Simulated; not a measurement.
# GaH4C4I3N2: from the listed structure to its properties, part 3 of 3

The task, for GaH4C4I3N2: relax cell and atoms.

DFT PBE+D3(BJ), scalar-relativistic, plane waves, PAW.

## 4. Relaxing cell and atoms

The input, input.yaml:

```yaml
crystal:
  lattice:
    - [7.171278044, -0.006912488, 0.0029668555]
    - [0.3597489511, 9.39917667, -0.0182032896]
    - [1.7404969823, 4.5678310352, 8.1077118196]
  atoms:
    - { symbol: Ga, position: [0.1342779133, 0.3260994858, 0.3429777589] }
    - { symbol: Ga, position: [0.8657220867, 0.6739005142, 0.6570222411] }
    - { symbol: H, position: [0.3647639769, 0.5836391249, 0.3585979493] }
    - { symbol: H, position: [0.6352360231, 0.4163608751, 0.6414020507] }
    - { symbol: H, position: [0.4177020392, 0.8894251477, 0.1930978296] }
    - { symbol: H, position: [0.5822979608, 0.1105748523, 0.8069021704] }
    - { symbol: H, position: [0.0560565737, 0.9024869624, 0.8906006744] }
    - { symbol: H, position: [0.9439434263, 0.0975130376, 0.1093993256] }
    - { symbol: H, position: [-0.0061540544, 0.5994253584, 0.0601551849] }
    - { symbol: H, position: [1.0061540544, 0.4005746416, 0.9398448151] }
    - { symbol: C, position: [0.2959749775, 0.6558976587, 0.2536962488] }
    - { symbol: C, position: [0.7040250225, 0.3441023413, 0.7463037512] }
    - { symbol: C, position: [0.324506041, 0.8251319766, 0.1608647312] }
    - { symbol: C, position: [0.675493959, 0.1748680234, 0.8391352688] }
    - { symbol: C, position: [0.1258571678, 0.8326874236, 0.9954413696] }
    - { symbol: C, position: [0.8741428322, 0.1673125764, 0.0045586304] }
    - { symbol: C, position: [0.0923552654, 0.6640710193, 0.0874489156] }
    - { symbol: C, position: [0.9076447346, 0.3359289807, 0.9125510844] }
    - { symbol: I, position: [0.3408898948, 0.2453458535, 0.1476735318] }
    - { symbol: I, position: [0.6591101052, 0.7546541465, 0.8523264682] }
    - { symbol: I, position: [0.2365000218, 0.2382707583, 0.6153871643] }
    - { symbol: I, position: [0.7634999782, 0.7617292417, 0.3846128357] }
    - { symbol: I, position: [0.7825388102, 0.2756846842, 0.3648095506] }
    - { symbol: I, position: [0.2174611898, 0.7243153158, 0.6351904494] }
    - { symbol: "N", position: [0.1793371942, 0.5766679594, 0.215545143] }
    - { symbol: "N", position: [0.8206628058, 0.4233320406, 0.784454857] }
    - { symbol: "N", position: [0.2415627253, 0.9141484092, 0.0310586338] }
    - { symbol: "N", position: [0.7584372747, 0.0858515908, 0.9689413662] }
basis:
  ecutwfc: 420
kpoints:
  mp_grid: { grid: [4, 4, 4] }
hamiltonian:
  xc: pbe
  dispersion: d3bj
scf:
  occupations: { method: gaussian, width: 0.02 }
output:
  forces: true
  stress: true
  eigenvalues: true
  write_density: true
  write_potential: true
  elf: true
  volumetric_format: npy
relax:
  adjacent_minimum: "off"
  f_tol: 0.005
  max_steps: 80
  cell: { stress_tol: 0.05 }
```

Run with:

```
dft run input.yaml --threads 8 --pin off --max-ram 22528MiB --backend cpu --events-out ev --progress --plain --runs-dir out
```

The program printed:

```text
Warning: RAYON_NUM_THREADS=8 ignored (pool sized by the plan → 8); use --threads N
Engine: dft, aarch64-unknown-linux-gnu
Pseudopotentials: kind: paw
Pseudopotential: Ga, paw, valence charge 13, recommended cutoff 420 eV (normal), Ga.paw
Pseudopotential: H, paw, valence charge 1, recommended cutoff 420 eV (normal), H.paw
Pseudopotential: C, paw, valence charge 4, recommended cutoff 420 eV (normal), C.paw
Pseudopotential: I, paw, valence charge 17, recommended cutoff 420 eV (normal), I.paw
Pseudopotential: N, paw, valence charge 5, recommended cutoff 420 eV (normal), N.paw
Functional definition: PBE
  parameter kappa = 0.804
  parameter beta = 0.06672455060314922
  exchange = pbe_x(kappa = kappa, mu = beta*pi^2/3)
  correlation = pbe_c(beta = beta)
Crystal: 28 atoms, lattice volume = 547.066 Å³
Basis set: ecut = 420 eV, 10657 PW (Γ), exchange–correlation on 96×128×128 points (8 copies of the dense FFT grid, shifted against one another)
Bands: 122, of which v1, the nominal top of the filled ones, is band 94 counted from 1 (93 counted from 0)
Symmetry: 2 space group operations
Space group: P-1 (ITA 2), of the structure as read, at distance tolerance 8.2e-5 Å
k-points: 36 of 64
Non-local potential: Ga, projectors of the file, l = 0: 2, l = 1: 2, l = 2: 3, l = 3: 1
Non-local potential: H, projectors of the file, l = 0: 2, l = 1: 1
Non-local potential: C, projectors of the file, l = 0: 2, l = 1: 2, l = 2: 1
Non-local potential: I, projectors of the file, l = 0: 2, l = 1: 2, l = 2: 2, l = 3: 2
Non-local potential: N, projectors of the file, l = 0: 2, l = 1: 2, l = 2: 1
PAW form: soft (Blöchl's): semilocal exchange-correlation on the pseudo side does not see the compensation charge
PAW one-centre angular grid: Ga, 590 points (default); XC on 64 Gauss nodes
PAW one-centre angular grid: H, 110 points (default); XC on 64 Gauss nodes
PAW one-centre angular grid: C, 110 points (default); XC on 64 Gauss nodes
PAW one-centre angular grid: I, 590 points (default); XC on 64 Gauss nodes
PAW one-centre angular grid: N, 110 points (default); XC on 64 Gauss nodes
Initial density: superposition of atomic densities (neutral atoms: chi_scale 0, normalization atom), corrected by the library's trained network
Initial wavefunctions: pseudopotential atomic-orbital guess
Functional: x = pbe(κ = 0.804, μ = 0.2195149727645171), c = pbe(β = 0.06672455060314922)
SCF iter   1: F=—  HF=-56321.227839 eV  |F-HF|=—  |Δ(HF+E_count)|=         —  Δρ=3.85e-3  dr2=1.42e-1  ethr=1.77e-3  ⟨swp⟩=6.9  Hψ=19608  notcnv=0  defer=382
preconditioner: auto → Resta (q_TF=auto, 2.283 Å⁻¹)  ε∞=2.8  [insulator: Δε(μ)=2.273 eV  Ē_g=13.250 eV  σ=0.020 eV  W_gap=1.00  n_scr=110 (ndim 8)  ℏωp=17.7 eV  f_vac=0.161  D(μ)=0.00/eV (n_scr^D=0)  ε∞_Penn≈2.8]
SCF iter   2: F=—  HF=-56321.208061 eV  |F-HF|=—  |Δ(HF+E_count)|=   1.98e-2  Δρ=2.08e-3  dr2=1.84e-2  ethr=7.58e-5  ⟨swp⟩=3.0  Hψ=7770  notcnv=0  defer=792
SCF iter   3: F=—  HF=-56321.207333 eV  |F-HF|=—  |Δ(HF+E_count)|=   7.28e-4  Δρ=9.05e-4  dr2=3.79e-3  ethr=9.80e-6  ⟨swp⟩=2.0  Hψ=6081  notcnv=0  defer=792
SCF iter   4: F=—  HF=-56321.208700 eV  |F-HF|=—  |Δ(HF+E_count)|=   1.37e-3  Δρ=3.60e-4  dr2=7.21e-4  ethr=2.01e-6  ⟨swp⟩=2.0  Hψ=5262  notcnv=0  defer=792
SCF iter   5: F=—  HF=-56321.208830 eV  |F-HF|=—  |Δ(HF+E_count)|=   1.29e-4  Δρ=9.30e-5  dr2=5.51e-5  ethr=3.84e-7  ⟨swp⟩=2.0  Hψ=5871  notcnv=0  defer=792
SCF iter   6: F=—  HF=-56321.209255 eV  |F-HF|=—  |Δ(HF+E_count)|=   4.25e-4  Δρ=3.68e-5  dr2=9.09e-6  ethr=2.93e-8  ⟨swp⟩=2.0  Hψ=5832  notcnv=0  defer=792
SCF iter   7: F=—  HF=-56321.209261 eV  |F-HF|=—  |Δ(HF+E_count)|=   5.98e-6  Δρ=1.21e-5  dr2=9.89e-7  ethr=4.83e-9  ⟨swp⟩=2.0  Hψ=5904  notcnv=0  defer=792
SCF iter   8: F=—  HF=-56321.209262 eV  |F-HF|=—  |Δ(HF+E_count)|=   1.07e-6  Δρ=6.36e-6  dr2=2.64e-7  ethr=5.26e-10  ⟨swp⟩=2.0  Hψ=5904  notcnv=0  defer=792
SCF iter   9: F=-56321.209262 eV  HF=-56321.209262 eV  |F-HF|=2.31e-8  |Δ(HF+E_count)|=   8.78e-8  Δρ=1.69e-6  dr2=2.34e-8  ethr=5.32e-11  ⟨swp⟩=20.4  Hψ=38371  notcnv=0
SCF 1 converged in 9 iterations: F = -56321.209262 eV  dr2 = 2.34e-8
relax step   1: F+E_penalty+E_count = -56321.20926194 eV  Δ(F+E_penalty+E_count) = +0.000e0 eV  max|allowed force component| = 3.444e-2 eV/Å  Δτ_max = 0.0000 Å  P = -0.042 GPa  Ω = 547.066 Å³  (9 SCF iters, dr2 threshold 1.00e-7 eV, accepted)
[... from here on, the SCF cycles and remarks between the steps are left out ...]
relax step   2: F+E_penalty+E_count = -56321.21069191 eV  Δ(F+E_penalty+E_count) = -1.430e-3 eV  max|allowed force component| = 2.163e-2 eV/Å  Δτ_max = 0.0233 Å  P = -0.007 GPa  Ω = 546.264 Å³  energy of the carried Pulay correction = +9.171e-4 eV  (7 SCF iters, dr2 threshold 7.41e-8 eV, accepted)
relax step   3: F+E_penalty+E_count = -56321.21140372 eV  Δ(F+E_penalty+E_count) = -7.118e-4 eV  max|allowed force component| = 1.275e-2 eV/Å  Δτ_max = 0.0088 Å  P = +0.004 GPa  Ω = 545.993 Å³  energy of the carried Pulay correction = +1.227e-3 eV  (7 SCF iters, dr2 threshold 2.92e-8 eV, accepted)
relax step   4: F+E_penalty+E_count = -56321.13172387 eV  Δ(F+E_penalty+E_count) = +7.968e-2 eV  max|allowed force component| = 1.038e0 eV/Å  Δτ_max = 0.0361 Å  P = -0.227 GPa  Ω = 547.746 Å³  energy of the carried Pulay correction = -7.757e-4 eV  (9 SCF iters, dr2 threshold 1.02e-8 eV, rejected (line search))
relax step   5: F+E_penalty+E_count = -56321.21204991 eV  Δ(F+E_penalty+E_count) = -6.462e-4 eV  max|allowed force component| = 5.850e-3 eV/Å  Δτ_max = 0.0149 Å  P = +0.013 GPa  Ω = 545.714 Å³  energy of the carried Pulay correction = +1.546e-3 eV  (11 SCF iters, accepted)
relax step   6: F+E_penalty+E_count = -56321.21210257 eV  Δ(F+E_penalty+E_count) = -5.266e-5 eV  max|allowed force component| = 1.203e-2 eV/Å  Δτ_max = 0.0098 Å  P = +0.007 GPa  Ω = 545.797 Å³  energy of the carried Pulay correction = +1.451e-3 eV  (8 SCF iters, dr2 threshold 2.14e-9 eV, accepted)
relax step   7: F+E_penalty+E_count = -56321.21213985 eV  Δ(F+E_penalty+E_count) = -3.728e-5 eV  max|allowed force component| = 5.679e-3 eV/Å  Δτ_max = 0.0099 Å  P = -0.001 GPa  Ω = 545.850 Å³  energy of the carried Pulay correction = +1.390e-3 eV  (7 SCF iters, dr2 threshold 9.04e-9 eV, accepted)
relax step   8: F+E_penalty+E_count = -56321.21224588 eV  Δ(F+E_penalty+E_count) = -1.060e-4 eV  max|allowed force component| = 4.075e-3 eV/Å  Δτ_max = 0.0092 Å  P = -0.005 GPa  Ω = 545.796 Å³  energy of the carried Pulay correction = +1.452e-3 eV  (8 SCF iters, dr2 threshold 2.02e-9 eV, accepted)
relax step   9: F+E_penalty+E_count = -56321.21123222 eV  Δ(F+E_penalty+E_count) = +1.014e-3 eV  max|allowed force component| = 4.098e-3 eV/Å  Δτ_max = 0.0000 Å  P = -0.007 GPa  Ω = 545.796 Å³  stress off target by 3.39e-2 GPa  SCF on the basis re-selected at this cell (its energy is not comparable with the rows above)  (6 SCF iters)
basis re-selected at this cell: Δ(F+E_penalty+E_count) = +1.014e-3 eV, ΔP = -0.002 GPa vs the last step (what re-selecting the basis moved, of the pressure what is left beyond the Pulay correction that the steps carried, after the strain that the cell walked since its last selection, with what the two solves' SCF thresholds leave and, on support functions, any second-order correction that the steps lacked; it is no measure of the basis error at this ecutwfc). The dense FFT grid was sized anew with the basis: this SCF ran on 50×64×64 points, the steps before it on 48×64×64, so part of this shift can come from that change (see relax.cell in the input reference). This SCF's stress stands 3.39e-2 GPa from its target on what of the cell is left free (relax.cell.stress_tol is 5.00e-2 GPa) and its largest allowed force component is 4.10e-3 eV/Å (relax.f_tol is 5.00e-3 eV/Å): within both
SCF converged after 6 iterations
Free energy (F): -56321.211232 eV
Harris-Foulkes:  -56321.211232 eV  (|F-HF|=4.66e-10)
Internal energy: -56321.211232 eV  (E = F + TS)
E sigma→0 (E₀):  -56321.211232 eV
Fermi energy:    3.503745 eV
--- Per-component energies (eV) ---
  E_band       = -3122.631415
  E_kinetic    = 2713.458380
  E_local      = -22582.037505  (includes V_loc(G=0)·N_el)
  E_nonlocal   = 728.478768
  E_hartree    = 10615.938629
  E_xc         = -1590.913005
  E_vxc        = -1744.678609  (∫ρ·V_xc dr)
  E_paw        = -34190.559236  (= ΣΔE_a)
  E_vpaw       = -3469.719759  (= ΣTr[D̂ρ^β])
  E_aug_tail   = -0.010660  (compensation charges beyond the density's cutoff)
  E_ewald      = -12012.027744
  E_disp       = -3.538860  (pairwise vdW)
  E_smearing   = -0.000000  (= −TS)
  E_closure    = -0.000000  (closes the sum)
  Σ components = -56321.211232   (vs F -56321.211232, Δ=0.00e0)
--- Forces (eV/Å), atoms counted from 1 ---
  atom   1  Ga     0.00013735    -0.00031251     0.00040657
  atom   2  Ga    -0.00013735     0.00031251    -0.00040657
  atom   3  H     -0.00053258     0.00119394    -0.00092764
  atom   4  H      0.00053258    -0.00119394     0.00092764
  atom   5  H     -0.00102901    -0.00143823     0.00064725
  atom   6  H      0.00102901     0.00143823    -0.00064725
  atom   7  H      0.00014153    -0.00225678     0.00195855
  atom   8  H     -0.00014153     0.00225678    -0.00195855
  atom   9  H     -0.00025751     0.00125549    -0.00142792
  atom  10  H      0.00025751    -0.00125549     0.00142792
  atom  11  C     -0.00115570     0.00179592    -0.00127285
  atom  12  C      0.00115570    -0.00179592     0.00127285
  atom  13  C     -0.00012725     0.00051747    -0.00122835
  atom  14  C      0.00012725    -0.00051747     0.00122835
  atom  15  C      0.00001505     0.00213250    -0.00106655
  atom  16  C     -0.00001505    -0.00213250     0.00106655
  atom  17  C      0.00125099     0.00196412    -0.00085756
  atom  18  C     -0.00125099    -0.00196412     0.00085756
  atom  19  I      0.00107439    -0.00075957    -0.00046065
  atom  20  I     -0.00107439     0.00075957     0.00046065
  atom  21  I     -0.00071633     0.00014042    -0.00109990
  atom  22  I      0.00071633    -0.00014042     0.00109990
  atom  23  I      0.00029701     0.00057920     0.00057398
  atom  24  I     -0.00029701    -0.00057920    -0.00057398
  atom  25  N      0.00116335    -0.00211851     0.00409792
  atom  26  N     -0.00116335     0.00211851    -0.00409792
  atom  27  N      0.00050649    -0.00189545     0.00129923
  atom  28  N     -0.00050649     0.00189545    -0.00129923
  max |Σ_I F_I| component: 0.00e0 eV/Å
--- Stress (GPa, compression-positive) ---
       -0.004819      -0.019902      -0.018984
       -0.019904      -0.004416       0.000073
       -0.018981       0.000077      -0.010865
  P = ⅓ Tr σ = -0.0067 GPa (-0.067 kbar)
--- Band table (eV; the first three rows and the last of 36) ---
  k-point 0: bands = ["-41.2540", "-41.2540", "-41.1921", "-41.1921", "-41.1872", "-41.1872", "-41.1618", "-41.1618", "-41.1336", "-41.1336", "-41.0972", "-41.0972", "-41.0940", "-41.0940", "-41.0709", "-41.0709", "-41.0663", "-41.0662", "-41.0197", "-41.0197", "-41.0193", "-41.0193", "-40.9216", "-40.9216", "-40.9213", "-40.9213", "-40.8982", "-40.8981", "-40.8979", "-40.8979", "-17.4902", "-17.4769", "-15.5068", "-15.4657", "-12.0443", "-12.0212", "-11.8490", "-11.8470", "-11.8461", "-11.8459", "-11.8351", "-11.8334", "-11.7392", "-11.7390", "-11.7204", "-11.7143", "-9.3127", "-9.2225", "-9.1121", "-9.0665", "-8.9618", "-8.7750", "-8.5948", "-8.5656", "-8.5144", "-8.4802", "-5.9403", "-5.8845", "-5.5302", "-5.5050", "-4.4393", "-4.2387", "-3.5048", "-3.4438", "-3.3434", "-3.2239", "-3.2111", "-3.0685", "-1.9798", "-1.9319", "-1.2972", "-1.0855", "-0.8436", "-0.7486", "-0.0500", "0.0217", "0.3372", "0.4164", "0.4988", "0.6137", "1.1144", "1.1512", "1.3892", "1.5087", "1.5823", "1.6246", "1.7821", "1.9089", "1.9652", "2.0042", "2.0253", "2.0950", "2.1993", "2.2453", "4.7194", "4.8040", "5.5932", "5.6503", "5.6803", "5.9260", "7.5137", "7.7877", "8.0445", "8.2798", "8.3150", "8.3422", "8.3769", "8.9396", "8.9575", "9.1347", "9.3664", "9.6822", "9.7738", "9.8431", "9.8703", "10.1157", "10.1943", "10.3646", "10.4906", "10.6600", "10.6961", "10.8270"]
[... 3 lines left out ...]
--- Relaxed structure (8 steps of the walk, 7 accepted, 1 SCFs on fresh bases) ---
  F+E_penalty+E_count = -56321.21123222 eV   max|allowed force component| = 4.098e-3 eV/Å   (the final SCF, on the basis selected at the relaxed cell)
  cell:  # Å, volume = 545.7961 Å³
    - [7.187636451578037, -0.035896456870771684, -0.0035080805853746956]
    - [0.3225787048539566, 9.376823720414796, -0.024608256421934482]
    - [1.7186732048906361, 4.545349536452923, 8.084098720034337]
  atoms:
    - { symbol: Ga, position: [0.13515793403162268, 0.32487725604583845, 0.34362687898117755] }
    - { symbol: Ga, position: [0.8648420659683772, 0.6751227439541615, 0.6563731210188225] }
    - { symbol: H, position: [0.36504805094480136, 0.5845366005958915, 0.35770540372166504] }
    - { symbol: H, position: [0.6349519490551988, 0.415463399404109, 0.642294596278335] }
    - { symbol: H, position: [0.4175905824139232, 0.8916531720730158, 0.1909014358511576] }
    - { symbol: H, position: [0.5824094175860769, 0.10834682792698469, 0.8090985641488423] }
    - { symbol: H, position: [0.051790916386404734, 0.9011919485619971, 0.8917861344605681] }
    - { symbol: H, position: [0.9482090836135955, 0.09880805143800281, 0.10821386553943199] }
    - { symbol: H, position: [-0.010304232585762439, 0.5965764830487198, 0.06332387047979006] }
    - { symbol: H, position: [1.0103042325857632, 0.4034235169512805, 0.9366761295202098] }
    - { symbol: C, position: [0.2955220975824507, 0.6566003337871591, 0.25321915617204716] }
    - { symbol: C, position: [0.7044779024175496, 0.34339966621284107, 0.7467808438279532] }
    - { symbol: C, position: [0.3237353374701208, 0.8261264246507203, 0.15981714420529683] }
    - { symbol: C, position: [0.6762646625298793, 0.17387357534927989, 0.8401828557947033] }
    - { symbol: C, position: [0.12241263982612952, 0.8317065421705174, 0.9961773163990073] }
    - { symbol: C, position: [0.8775873601738705, 0.1682934578294829, 0.003822683600992518] }
    - { symbol: C, position: [0.08900370813767272, 0.6627779211518728, 0.0889072646390581] }
    - { symbol: C, position: [0.9109962918623272, 0.33722207884812727, 0.9110927353609422] }
    - { symbol: I, position: [0.3425629692255228, 0.24685874007234324, 0.1466951313493263] }
    - { symbol: I, position: [0.6574370307744771, 0.7531412599276568, 0.8533048686506739] }
    - { symbol: I, position: [0.23830013759297938, 0.23899847418840137, 0.6160728687688899] }
    - { symbol: I, position: [0.7616998624070208, 0.761001525811599, 0.38392713123110994] }
    - { symbol: I, position: [0.7848662900866616, 0.2697881344324125, 0.3663935740500331] }
    - { symbol: I, position: [0.21513370991333883, 0.7302118655675875, 0.633606425949967] }
    - { symbol: N, position: [0.1776515397324051, 0.5763397935849346, 0.21622405633159023] }
    - { symbol: N, position: [0.8223484602675951, 0.42366020641506563, 0.7837759436684097] }
    - { symbol: N, position: [0.2394095939907339, 0.9141189679191243, 0.030633272421290093] }
    - { symbol: N, position: [0.7605904060092662, 0.08588103208087577, 0.96936672757871] }
```

Run time: 5.1 min. Hardware: 8 threads of Arm Neoverse V2, shared host; peak memory 3.9 GiB.

Relaxation path:

```
step  energy from step 1 (eV/cell)  largest force component (eV/Å)  pressure (GPa)  volume (Å³)
   1                        0.0000                          0.0344           -0.04       547.07
   2                       -0.0014                          0.0216           -0.01       546.26
   3                       -0.0021                          0.0128            0.00       545.99
   4                        0.0775                          1.0381           -0.23       547.75
   5                       -0.0028                          0.0059            0.01       545.71
   6                       -0.0028                          0.0120            0.01       545.80
   7                       -0.0029                          0.0057            0.00       545.85
   8                       -0.0030                          0.0041            0.00       545.80
   9                       -0.0020                          0.0041           -0.01       545.80
```

Step 1 is the start. Step 9 repeats the geometry before it on a plane-wave basis chosen anew for that cell, so its energy need not be comparable with the rows above. Step 4 was tried and not accepted.

|  | before | after | change |
| --- | --- | --- | --- |
| a (Å) | 7.171 | 7.188 | +0.2 % |
| b (Å) | 9.406 | 9.382 | -0.3 % |
| c (Å) | 9.467 | 9.432 | -0.4 % |
| α (°) | 60.82 | 60.95 | +0.2 % |
| β (°) | 79.41 | 79.67 | +0.3 % |
| γ (°) | 87.86 | 88.32 | +0.5 % |
| volume (Å³/atom) | 19.54 | 19.49 | -0.2 % |
| shortest distance (Å) | 1.090 | 1.089 | 0.0 % |
| space group (0.01 Å) | P-1 | P-1 | same |

Forces and stress were held to the start's 2 operations: a distortion of lower symmetry was not tested.

Density in a lattice plane of the grid's cell (edges 7.19 and 9.38 Å, at 0.358 of the third edge), which holds Ga and H and I.

Values in e/Å³, 12 rows by 10 columns:
```
 0.02  0.01  0.01  0.02  0.01  0.01  0.06  0.19  0.23  0.09
 0.06  0.01  0.02  0.02  0.02  0.03  0.27  1.52  2.91  0.47
 0.09  0.02  0.03  0.04  0.02  0.03  0.34  4.50 10.62  0.70
 0.04  0.03  0.13  0.28  0.13  0.03  0.11  0.46  0.63  0.24
 0.02  0.07  0.23  0.97  0.98  0.04  0.02  0.05  0.06  0.03
 0.04  0.14  0.14  0.13  0.10  0.02  0.01  0.02  0.03  0.02
 0.13  0.37  0.27  0.07  0.02  0.01  0.04  0.18  0.26  0.14
 0.49 19.33  3.88  0.15  0.03  0.02  0.17  1.19  4.82  0.72
 0.34  1.19  0.68  0.13  0.04  0.03  0.20  2.65 14.72  1.08
 0.09  0.08  0.11  0.10  0.05  0.02  0.07  0.37  0.70  0.31
 0.01  0.02  0.04  0.06  0.03  0.01  0.01  0.04  0.07  0.04
 0.01  0.01  0.02  0.02  0.01  0.01  0.01  0.02  0.03  0.01
```
Columns run along the first of these edges and rows up along the second, over one cell in 10 and 12 even steps from the bottom left corner. Atoms in the plane (fractional): Ga at (0.14, 0.32), H at (0.37, 0.58), I at (0.78, 0.27).

ELF in the same plane.

Ten even steps from ' ' (0.00) to '@' (1.00):
```
                      --++****++--..
..                  ==##%%%%######++
--                  **%%##******####
++                ..####**--::==**##
++                ..####**--::==**##
==    ..::::..      ++####**++**####
      --++##%%%%==  ..**######%%##++
    ..--++@@@@@@@@..  ::++******==  
  ..::::::##@@@@@@::                
  ::--::  ..--++--                  
  ..::::..            ::++****++--..
::::........        ..**%%%%####**==
--..    ::::..      ::####**++++****
--..    ..::..      --****--..::++**
==::....::::..      ::****--::::++**
==::::::----::..    ..******++++****
::....::--====--..    --##########++
      ::--======::      --**##**++::
        ..::::::..                  
                                    
```
Columns run along the first of these edges and rows up along the second, over one cell in 18 and 20 even steps from the bottom left corner. Atoms in the plane (fractional): Ga at (0.14, 0.32), H at (0.37, 0.58), I at (0.78, 0.27).

Both are smooth fields of the valence electrons: close to the nuclei they are not physical.

Maxima of ELF outside the ion cores: 1.00 at H; 0.96 beside N, off the lines to its neighbours, 0.7 Å from N; 0.94 on the C–C line, 0.7 Å from C.

## 5. What came out

The summary covers parts 1 to 3. Changes of volume or cell count from the first structure of part 1.

| quantity | value |
| --- | --- |
| relaxed cell | a = 7.188 Å, b = 9.382 Å, c = 9.432 Å, α = 60.95°, β = 79.67°, γ = 88.32° |
| space group (0.01 Å) | P-1 (No. 2) |
| volume | 19.49 Å³/atom |

**Reading.** The volume hardly moved (-0.4 %). Spin-orbit coupling is left out, which matters for the bands of I.
